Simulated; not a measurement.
# BeMgH (doublet): the correlation ladder at distance Mg2–H3 = 2.326 Å, cc-pVDZ

How much of the correlation energy of BeMgH (doublet) does each wave-function method recover here?

Computed with an electronic-structure code, Gaussian basis. Level: cc-pVDZ, core rule «outside noble gas», up to 6 orbitals frozen.

Plan: UHF; CCSD(T) on ROHF; CCSD(T) on UHF; BCCD(T) on ROHF; CISD; CCSDT(Q) on ROHF; CCSDT(Q) on UHF; CASSCF and MRCISD+Q, 3 electrons in 3 orbitals; CASSCF and NEVPT2, 3 electrons in 3 orbitals; Full CI.

33 further runs of the same task are left out: 12 for a known fault of the program, 14 that didn't finish, 7 set aside as unsound or not needed.

### Step 1. The system

The geometry derives from a PBE0/def2-TZVP stationary point (not a proven minimum). One bond is set to the value named and the two fragments are kept rigid.

3 atoms, charge 0, spin multiplicity 2.

Atoms are counted from 1 here; the program's logs count them from 0.

No contacts short enough for the rule that draws bonds.

In the tables R marks a restricted open-shell determinant and U an unrestricted one; 'pair' is the active space of 3 electrons in 3 orbitals; energies count from the table's Hartree-Fock row.

### Step 2. UHF

Input file in.yaml:

```yaml
crystal:
  periodic: [false, false, false]
  atoms:
    - {symbol: Be, position_ang: [0.000000, 0.000000, 2.498476]}
    - {symbol: Mg, position_ang: [0.000000, 0.000000, -0.086238]}
    - {symbol: H, position_ang: [0.000000, 0.000000, -2.412238]}
basis:
  gaussian: {orbitals: cc-pVDZ}
magnetization: {spin_polarized: true, initial_magnetization: 1}
hamiltonian: {xc: hf}
output: {orbitals: {seedname: orbitals}}
```

Run with:

```sh
dft run in.yaml --threads 1 --pin off --events-out ev --progress --plain --max-ram 2393MiB
```

Log:

```text
Functional definition: HF
  name "HF"
  cite "Fock, Z. Phys. 61, 126 (1930) doi:10.1007/BF01340294"
  parent pbe
  exchange = exact_x
  correlation = 0
336 factors; integrals over basis functions are off by at most 1.1e-3 eV
mean field evaluation 1: about -5840.9609 eV, gradient 6.4e0 eV
mean field evaluation 2: about -5840.9858 eV, gradient 6.4e0 eV
mean field evaluation 4: about -5842.3181 eV, gradient 2.0e0 eV
mean field evaluation 8: about -5842.6065 eV, gradient 3.3e-1 eV
mean field evaluation 16: about -5842.6149 eV, gradient 1.4e-5 eV
mean field evaluation 32: about -5841.7942 eV, gradient 4.8e0 eV
mean field evaluation 64: about -5842.5621 eV, gradient 5.8e-1 eV
mean field evaluation 96: about -5841.9642 eV, gradient 2.8e0 eV
mean field evaluation 128: about -5842.6149 eV, gradient 1.4e-5 eV
mean field -5842.61485524 eV, -214.7121356633 hartree, gradient 1.4e-5 eV, S^2 0.852316; 1 other end points of the search recorded, 0 dependent functions left out
reference -5842.61485524 eV, -214.7121356633 hartree; 9, 8 occupied and 28, 29 virtual orbitals, 336 factors
Total energy: -5842.61485524 eV, -214.7121356633 hartree
```

Run time: 0.7 s. Hardware: 1 thread of AMD EPYC 7B13, shared host.

From the report: ⟨S²⟩ of the determinant 0.852 (pure doublet: 0.75).

### Step 3. CCSD(T) on ROHF

Edit in.yaml of step 2 so:

```diff
@@ -8,4 +8,4 @@
   gaussian: {orbitals: cc-pVDZ}
-magnetization: {spin_polarized: true, initial_magnetization: 1}
-hamiltonian: {xc: hf}
-output: {orbitals: {seedname: orbitals}}
+magnetization: {spin_polarized: false, initial_magnetization: 1}
+correlation: {method: ccsd_t, electrons: outside_noble_gas}
+output: {forces: true}
```

Same command.

Log:

```text
Functional definition: HF
  name "HF"
  cite "Fock, Z. Phys. 61, 126 (1930) doi:10.1007/BF01340294"
  parent pbe
  exchange = exact_x
  correlation = 0
336 factors; integrals over basis functions are off by at most 1.1e-3 eV
mean field evaluation 1: about -5840.9838 eV, gradient 7.2e0 eV
mean field evaluation 2: about -5841.0096 eV, gradient 7.2e0 eV
mean field evaluation 4: about -5842.0912 eV, gradient 2.0e0 eV
mean field evaluation 8: about -5842.4960 eV, gradient 8.1e-1 eV
mean field evaluation 16: about -5842.5282 eV, gradient 4.5e-5 eV
mean field evaluation 32: about -5830.2660 eV, gradient 7.7e0 eV
mean field evaluation 64: about -5832.6636 eV, gradient 3.9e0 eV
mean field evaluation 96: about -5839.8581 eV, gradient 6.8e0 eV
mean field evaluation 128: about -5839.5705 eV, gradient 8.6e0 eV
mean field evaluation 160: about -5841.2315 eV, gradient 4.0e-3 eV
mean field evaluation 192: about -5838.4110 eV, gradient 1.0e0 eV
mean field evaluation 224: about -5838.8361 eV, gradient 3.6e-4 eV
mean field evaluation 256: about -5841.2315 eV, gradient 5.8e-3 eV
mean field evaluation 288: about -5837.2387 eV, gradient 2.7e0 eV
mean field evaluation 320: about -5838.3857 eV, gradient 1.1e-2 eV
mean field evaluation 352: about -5829.9012 eV, gradient 1.6e1 eV
mean field evaluation 384: about -5841.2315 eV, gradient 2.7e-4 eV
mean field evaluation 416: about -5833.6081 eV, gradient 1.6e1 eV
mean field evaluation 448: about -5838.3857 eV, gradient 6.9e-1 eV
mean field -5842.52823986 eV, -214.7089526070 hartree, gradient 1.9e-6 eV, S^2 0.750000; 10 other end points of the search recorded, 0 dependent functions left out
mean field evaluation 480: about -5842.5372 eV, gradient 6.8e-1 eV
mean field evaluation 512: about -5842.6139 eV, gradient 8.2e-2 eV
determinant -5842.52823986 eV, -214.7089526070 hartree, with singles and doubles -5844.72525790 eV, -214.7896915307 hartree
determinant -5841.23146766 eV, -214.6612971076 hartree, with singles and doubles -5843.63849314 eV, -214.7497536624 hartree
determinant -5832.09237787 eV, -214.3254417523 hartree, with singles and doubles -5835.06225197 eV, -214.4345826126 hartree
6 core orbitals not correlated: weight in the atoms' cores, before any rotation towards them, 1.000 or more for the frozen orbitals, at most 0.000 for the correlated occupied ones
reference -5842.52823986 eV, -214.7089526070 hartree; 3, 2 occupied and 28, 29 virtual orbitals, 336 factors
second order -1.44912752 eV of doubles, -0.02121362 eV of singles
cycle   1  -2.19651043 eV  change    5.1e-4 eV  update   3.1e-3
cycle   2  -2.19652104 eV  change   -1.1e-5 eV  update   2.3e-3
cycle   3  -2.19677936 eV  change   -2.6e-4 eV  update   1.8e-3
cycle   4  -2.19756476 eV  change   -7.9e-4 eV  update   7.2e-4
cycle   5  -2.19844379 eV  change   -8.8e-4 eV  update   3.3e-4
cycle   6  -2.19886762 eV  change   -4.2e-4 eV  update   1.2e-4
cycle   7  -2.19894550 eV  change   -7.8e-5 eV  update   4.1e-5
cycle   8  -2.19894294 eV  change    2.6e-6 eV  update   1.9e-5
cycle   9  -2.19893100 eV  change    1.2e-5 eV  update   7.2e-6
cycle  10  -2.19892933 eV  change    1.7e-6 eV  update   2.5e-6
cycle  11  -2.19893022 eV  change   -8.9e-7 eV  update   1.2e-6
cycle  12  -2.19893073 eV  change   -5.1e-7 eV  update   5.8e-7
perturbative correction -0.05679792 eV, -0.0020872849 hartree
the calculation of the forces begins
mean field evaluation 544: about -5842.4317 eV, gradient 3.1e-1 eV
Total energy: -5844.78396851 eV, -214.7918491059 hartree
Atom 0 at     0.000000     0.000000     2.498476 Å, force     0.000000    -0.000000     0.069470 eV/Å
Atom 1 at     0.000000     0.000000    -0.086238 Å, force     0.000000     0.000000    -1.896754 eV/Å
Atom 2 at     0.000000     0.000000    -2.412238 Å, force    -0.000000     0.000000     1.827284 eV/Å
Dipole moment:     0.000000     0.000000     0.382652 e Å
```

Wall time 2.2 s (1 thread of AMD EPYC 7B13, shared host).

From the report: correlation -2.2557 eV; T1 0.054; largest double amplitude 0.09.

### Step 4. CCSD(T) on UHF

Edit in.yaml of step 3 so:

```diff
@@ -8,3 +8,3 @@
   gaussian: {orbitals: cc-pVDZ}
-magnetization: {spin_polarized: false, initial_magnetization: 1}
+magnetization: {spin_polarized: true, initial_magnetization: 1}
 correlation: {method: ccsd_t, electrons: outside_noble_gas}
```

The command is unchanged.

Log:

```text
Functional definition: HF
  name "HF"
  cite "Fock, Z. Phys. 61, 126 (1930) doi:10.1007/BF01340294"
  parent pbe
  exchange = exact_x
  correlation = 0
336 factors; integrals over basis functions are off by at most 1.1e-3 eV
mean field evaluation 1: about -5840.9609 eV, gradient 6.4e0 eV
mean field evaluation 2: about -5840.9858 eV, gradient 6.4e0 eV
mean field evaluation 4: about -5842.3181 eV, gradient 2.0e0 eV
mean field evaluation 8: about -5842.6065 eV, gradient 3.3e-1 eV
mean field evaluation 16: about -5842.6149 eV, gradient 3.5e-6 eV
mean field evaluation 32: about -5842.3757 eV, gradient 1.1e0 eV
mean field evaluation 64: about -5841.4339 eV, gradient 1.1e0 eV
mean field evaluation 96: about -5841.2077 eV, gradient 1.3e0 eV
mean field evaluation 128: about -5839.6223 eV, gradient 3.4e-1 eV
mean field evaluation 160: about -5841.3253 eV, gradient 5.6e-1 eV
mean field evaluation 192: about -5840.9541 eV, gradient 1.6e0 eV
mean field evaluation 224: about -5841.1683 eV, gradient 3.7e-1 eV
mean field evaluation 256: about -5841.2143 eV, gradient 3.9e-1 eV
mean field -5842.61485524 eV, -214.7121356633 hartree, gradient 3.5e-6 eV, S^2 0.852316; 10 other end points of the search recorded, 0 dependent functions left out
determinant -5842.61485524 eV, -214.7121356633 hartree, with singles and doubles -5844.73893130 eV, -214.7901940189 hartree
determinant -5841.51662116 eV, -214.6717763054 hartree, with singles and doubles -5843.59494441 eV, -214.7481532760 hartree
determinant -5839.63867446 eV, -214.6027630372 hartree, with singles and doubles -5841.51193347 eV, -214.6716040362 hartree
6 core orbitals not correlated: weight in the atoms' cores, before any rotation towards them, 1.000 or more for the frozen orbitals, at most 0.000 for the correlated occupied ones
reference -5842.61485524 eV, -214.7121356633 hartree; 3, 2 occupied and 28, 29 virtual orbitals, 336 factors
second order -1.37555233 eV of doubles, -0.00000000 eV of singles
cycle   1  -2.12376683 eV  change    3.1e-4 eV  update   1.8e-3
cycle   2  -2.12370678 eV  change    6.0e-5 eV  update   1.3e-3
cycle   3  -2.12369279 eV  change    1.4e-5 eV  update   9.1e-4
cycle   4  -2.12399198 eV  change   -3.0e-4 eV  update   4.0e-4
cycle   5  -2.12433692 eV  change   -3.4e-4 eV  update   1.9e-4
cycle   6  -2.12453167 eV  change   -1.9e-4 eV  update   8.5e-5
cycle   7  -2.12456143 eV  change   -3.0e-5 eV  update   4.0e-5
cycle   8  -2.12452550 eV  change    3.6e-5 eV  update   1.9e-5
cycle   9  -2.12449773 eV  change    2.8e-5 eV  update   7.6e-6
cycle  10  -2.12449341 eV  change    4.3e-6 eV  update   3.0e-6
cycle  11  -2.12449294 eV  change    4.7e-7 eV  update   1.4e-6
cycle  12  -2.12449293 eV  change    1.6e-8 eV  update   5.2e-7
cycle  13  -2.12449268 eV  change    2.5e-7 eV  update   2.1e-7
perturbative correction -0.04941073 eV, -0.0018158107 hartree
the calculation of the forces begins
Total energy: -5844.78875864 eV, -214.7920251398 hartree
Atom 0 at     0.000000     0.000000     2.498476 Å, force    -0.000000     0.000000     0.081100 eV/Å
Atom 1 at     0.000000     0.000000    -0.086238 Å, force     0.000000     0.000000    -1.890969 eV/Å
Atom 2 at     0.000000     0.000000    -2.412238 Å, force    -0.000000     0.000000     1.809870 eV/Å
Dipole moment:     0.000000     0.000000     0.379979 e Å
```

Wall time 2.1 s (1 thread of AMD EPYC 7B13, shared host).

From the report: ⟨S²⟩ of the determinant 0.852 (pure doublet: 0.75); correlation -2.1739 eV; T1 0.045; largest double amplitude 0.08.

### Step 5. BCCD(T) on ROHF

Edit in.yaml of step 4 so:

```diff
@@ -8,4 +8,3 @@
   gaussian: {orbitals: cc-pVDZ}
-magnetization: {spin_polarized: true, initial_magnetization: 1}
-correlation: {method: ccsd_t, electrons: outside_noble_gas}
-output: {forces: true}
+magnetization: {spin_polarized: false, initial_magnetization: 1}
+correlation: {method: bccd_t, electrons: outside_noble_gas}
```

The command is unchanged.

Log:

```text
Functional definition: HF
  name "HF"
  cite "Fock, Z. Phys. 61, 126 (1930) doi:10.1007/BF01340294"
  parent pbe
  exchange = exact_x
  correlation = 0
336 factors; integrals over basis functions are off by at most 1.1e-3 eV
mean field evaluation 1: about -5840.9838 eV, gradient 7.2e0 eV
mean field evaluation 2: about -5841.0096 eV, gradient 7.2e0 eV
mean field evaluation 4: about -5842.0912 eV, gradient 2.0e0 eV
mean field evaluation 8: about -5842.4960 eV, gradient 8.1e-1 eV
mean field evaluation 16: about -5842.5282 eV, gradient 4.5e-5 eV
mean field evaluation 32: about -5830.2660 eV, gradient 7.7e0 eV
mean field evaluation 64: about -5832.6636 eV, gradient 3.9e0 eV
mean field evaluation 96: about -5839.8581 eV, gradient 6.8e0 eV
mean field evaluation 128: about -5839.5705 eV, gradient 8.6e0 eV
mean field evaluation 160: about -5841.2315 eV, gradient 4.0e-3 eV
mean field evaluation 192: about -5838.4110 eV, gradient 1.0e0 eV
mean field evaluation 224: about -5838.8361 eV, gradient 3.6e-4 eV
mean field evaluation 256: about -5841.2315 eV, gradient 5.8e-3 eV
mean field evaluation 288: about -5837.2387 eV, gradient 2.7e0 eV
mean field evaluation 320: about -5838.3857 eV, gradient 1.1e-2 eV
mean field evaluation 352: about -5829.9012 eV, gradient 1.6e1 eV
mean field evaluation 384: about -5841.2315 eV, gradient 2.7e-4 eV
mean field evaluation 416: about -5833.6081 eV, gradient 1.6e1 eV
mean field evaluation 448: about -5838.3857 eV, gradient 6.9e-1 eV
mean field -5842.52823986 eV, -214.7089526070 hartree, gradient 1.9e-6 eV, S^2 0.750000; 10 other end points of the search recorded, 0 dependent functions left out
mean field evaluation 480: about -5842.5372 eV, gradient 6.8e-1 eV
mean field evaluation 512: about -5842.6139 eV, gradient 8.2e-2 eV
determinant -5842.52823986 eV, -214.7089526070 hartree, with singles and doubles -5844.72525790 eV, -214.7896915307 hartree
determinant -5841.23146766 eV, -214.6612971076 hartree, with singles and doubles -5843.63849314 eV, -214.7497536624 hartree
determinant -5832.09237787 eV, -214.3254417523 hartree, with singles and doubles -5835.06225197 eV, -214.4345826126 hartree
6 core orbitals not correlated: weight in the atoms' cores, before any rotation towards them, 1.000 or more for the frozen orbitals, at most 0.000 for the correlated occupied ones
reference -5842.52823986 eV, -214.7089526070 hartree; 3, 2 occupied and 28, 29 virtual orbitals, 336 factors
second order -1.44912752 eV of doubles, -0.02121362 eV of singles
cycle   1  -2.21106134 eV  change   -1.4e-2 eV  update   1.3e-2
cycle   2  -2.20609834 eV  change    5.0e-3 eV  update   7.2e-3
cycle   3  -2.20305225 eV  change    3.0e-3 eV  update   5.2e-3
cycle   4  -2.20335816 eV  change   -3.1e-4 eV  update   3.1e-3
cycle   5  -2.20508672 eV  change   -1.7e-3 eV  update   1.6e-3
cycle   6  -2.20581138 eV  change   -7.2e-4 eV  update   6.6e-4
cycle   7  -2.20615181 eV  change   -3.4e-4 eV  update   2.9e-4
cycle   8  -2.20628674 eV  change   -1.3e-4 eV  update   1.4e-4
cycle   9  -2.20630035 eV  change   -1.4e-5 eV  update   6.9e-5
cycle  10  -2.20630016 eV  change    1.9e-7 eV  update   3.2e-5
cycle  11  -2.20629912 eV  change    1.0e-6 eV  update   1.5e-5
cycle  12  -2.20630147 eV  change   -2.3e-6 eV  update   6.8e-6
cycle  13  -2.20630339 eV  change   -1.9e-6 eV  update   2.5e-6
perturbative correction -0.05341951 eV, -0.0019631308 hartree
Total energy: -5844.78796276 eV, -214.7919958920 hartree
```

Wall time 1.6 s (1 thread of AMD EPYC 7B13, shared host).

From the report: correlation -2.2597 eV; largest double amplitude 0.08.

### Step 6. CISD

Edit in.yaml of step 5 so:

```diff
@@ -9,2 +9,2 @@
 magnetization: {spin_polarized: false, initial_magnetization: 1}
-correlation: {method: bccd_t, electrons: outside_noble_gas}
+correlation: {active_space: {ras: {orbitals: [2, 1, 28], electrons: 5, max_holes: 2, max_particles: 2}, fixed_orbitals: true}}
```

The command is unchanged.

Log:

```text
Functional definition: HF
  name "HF"
  cite "Fock, Z. Phys. 61, 126 (1930) doi:10.1007/BF01340294"
  parent pbe
  exchange = exact_x
  correlation = 0
336 factors; integrals over basis functions are off by at most 1.1e-3 eV
mean field evaluation 1: about -5840.9838 eV, gradient 7.2e0 eV
mean field evaluation 2: about -5841.0096 eV, gradient 7.2e0 eV
mean field evaluation 4: about -5842.0912 eV, gradient 2.0e0 eV
mean field evaluation 8: about -5842.4960 eV, gradient 8.1e-1 eV
mean field evaluation 16: about -5842.5282 eV, gradient 4.5e-5 eV
mean field evaluation 32: about -5832.0924 eV, gradient 2.9e-6 eV
mean field evaluation 64: about -5841.2189 eV, gradient 1.1e0 eV
mean field evaluation 96: about -5841.2315 eV, gradient 1.5e-3 eV
mean field -5842.52823986 eV, -214.7089526070 hartree, gradient 1.9e-6 eV, S^2 0.750000; 10 other end points of the search recorded, 0 dependent functions left out
reference -5842.52823986 eV, -214.7089526070 hartree; 9, 8 occupied and 28, 29 virtual orbitals, 336 factors
state -5844.61755253 eV, -214.7857334313 hartree
Total energy: -5844.61755253 eV, -214.7857334313 hartree
```

Wall time 0.75 s (1 thread of AMD EPYC 7B13, shared host).

From the report: 2,741 determinants.

### Step 7. CCSDT(Q) on ROHF

Edit in.yaml of step 6 so:

```diff
@@ -9,2 +9,2 @@
 magnetization: {spin_polarized: false, initial_magnetization: 1}
-correlation: {active_space: {ras: {orbitals: [2, 1, 28], electrons: 5, max_holes: 2, max_particles: 2}, fixed_orbitals: true}}
+correlation: {method: ccsdt_q, electrons: outside_noble_gas}
```

The command is unchanged.

Log:

```text
Functional definition: HF
  name "HF"
  cite "Fock, Z. Phys. 61, 126 (1930) doi:10.1007/BF01340294"
  parent pbe
  exchange = exact_x
  correlation = 0
654 factors; integrals over basis functions are off by at most 1.7e-7 eV
mean field evaluation 1: about -5840.9834 eV, gradient 7.2e0 eV
mean field evaluation 2: about -5841.0097 eV, gradient 7.2e0 eV
mean field evaluation 4: about -5842.0903 eV, gradient 2.0e0 eV
mean field evaluation 8: about -5842.4954 eV, gradient 8.0e-1 eV
mean field evaluation 16: about -5842.5283 eV, gradient 3.9e-5 eV
mean field evaluation 32: about -5830.2417 eV, gradient 7.7e0 eV
mean field evaluation 64: about -5832.5370 eV, gradient 2.9e0 eV
mean field evaluation 96: about -5841.8092 eV, gradient 2.4e0 eV
mean field evaluation 128: about -5839.5649 eV, gradient 8.6e0 eV
mean field evaluation 160: about -5841.2315 eV, gradient 5.3e-3 eV
mean field evaluation 192: about -5838.4116 eV, gradient 9.9e-1 eV
mean field evaluation 224: about -5838.8361 eV, gradient 4.3e-4 eV
mean field evaluation 256: about -5841.2315 eV, gradient 5.8e-3 eV
mean field evaluation 288: about -5837.3063 eV, gradient 3.6e0 eV
mean field evaluation 320: about -5838.3858 eV, gradient 7.9e-2 eV
mean field evaluation 352: about -5829.8890 eV, gradient 1.6e1 eV
mean field evaluation 384: about -5841.2315 eV, gradient 2.5e-4 eV
mean field evaluation 416: about -5831.6861 eV, gradient 1.2e1 eV
mean field evaluation 448: about -5838.3858 eV, gradient 6.8e-1 eV
mean field -5842.52828884 eV, -214.7089544071 hartree, gradient 3.3e-6 eV, S^2 0.750000; 10 other end points of the search recorded, 0 dependent functions left out
mean field evaluation 480: about -5842.5391 eV, gradient 5.8e-1 eV
mean field evaluation 512: about -5842.6142 eV, gradient 8.9e-2 eV
determinant -5842.52828884 eV, -214.7089544071 hartree, with singles and doubles -5844.72533002 eV, -214.7896941811 hartree
determinant -5841.23151726 eV, -214.6612989303 hartree, with singles and doubles -5843.63857093 eV, -214.7497565214 hartree
determinant -5832.09245495 eV, -214.3254445852 hartree, with singles and doubles -5835.06233846 eV, -214.4345857912 hartree
6 core orbitals not correlated: weight in the atoms' cores, before any rotation towards them, 1.000 or more for the frozen orbitals, at most 0.000 for the correlated occupied ones
reference -5842.52828884 eV, -214.7089544071 hartree; 3, 2 occupied and 28, 29 virtual orbitals, 654 factors
second order -1.44917323 eV of doubles, -0.02121317 eV of singles
cycle   1  -1.87061016 eV  change   -4.0e-1 eV  update   8.2e-2
cycle   2  -2.18805341 eV  change   -3.2e-1 eV  update   4.8e-2
cycle   3  -2.23366846 eV  change   -4.6e-2 eV  update   2.4e-2
cycle   4  -2.26760220 eV  change   -3.4e-2 eV  update   1.5e-2
cycle   5  -2.27810225 eV  change   -1.1e-2 eV  update   8.7e-3
cycle   6  -2.27945695 eV  change   -1.4e-3 eV  update   5.3e-3
cycle   7  -2.28108978 eV  change   -1.6e-3 eV  update   3.2e-3
cycle   8  -2.28446745 eV  change   -3.4e-3 eV  update   1.9e-3
cycle   9  -2.28554180 eV  change   -1.1e-3 eV  update   1.0e-3
cycle  10  -2.28489151 eV  change    6.5e-4 eV  update   5.2e-4
cycle  11  -2.28489197 eV  change   -4.6e-7 eV  update   2.6e-4
cycle  12  -2.28499420 eV  change   -1.0e-4 eV  update   1.4e-4
cycle  13  -2.28513460 eV  change   -1.4e-4 eV  update   6.1e-5
cycle  14  -2.28514716 eV  change   -1.3e-5 eV  update   2.5e-5
cycle  15  -2.28513226 eV  change    1.5e-5 eV  update   1.2e-5
cycle  16  -2.28512591 eV  change    6.4e-6 eV  update   5.8e-6
cycle  17  -2.28512210 eV  change    3.8e-6 eV  update   3.0e-6
cycle  18  -2.28512151 eV  change    5.9e-7 eV  update   1.8e-6
cycle  19  -2.28512257 eV  change   -1.1e-6 eV  update   1.0e-6
cycle  20  -2.28512405 eV  change   -1.5e-6 eV  update   6.4e-7
cycle  21  -2.28512433 eV  change   -2.7e-7 eV  update   3.4e-7
perturbative correction -0.00295054 eV, -0.0001084302 hartree
Total energy: -5844.81636371 eV, -214.7930396074 hartree
```

Wall time 4.2 s (1 thread of AMD EPYC 7B13, shared host).

From the report: correlation -2.2881 eV; T1 0.062; largest double amplitude 0.11.

[end of part 1 of 2]
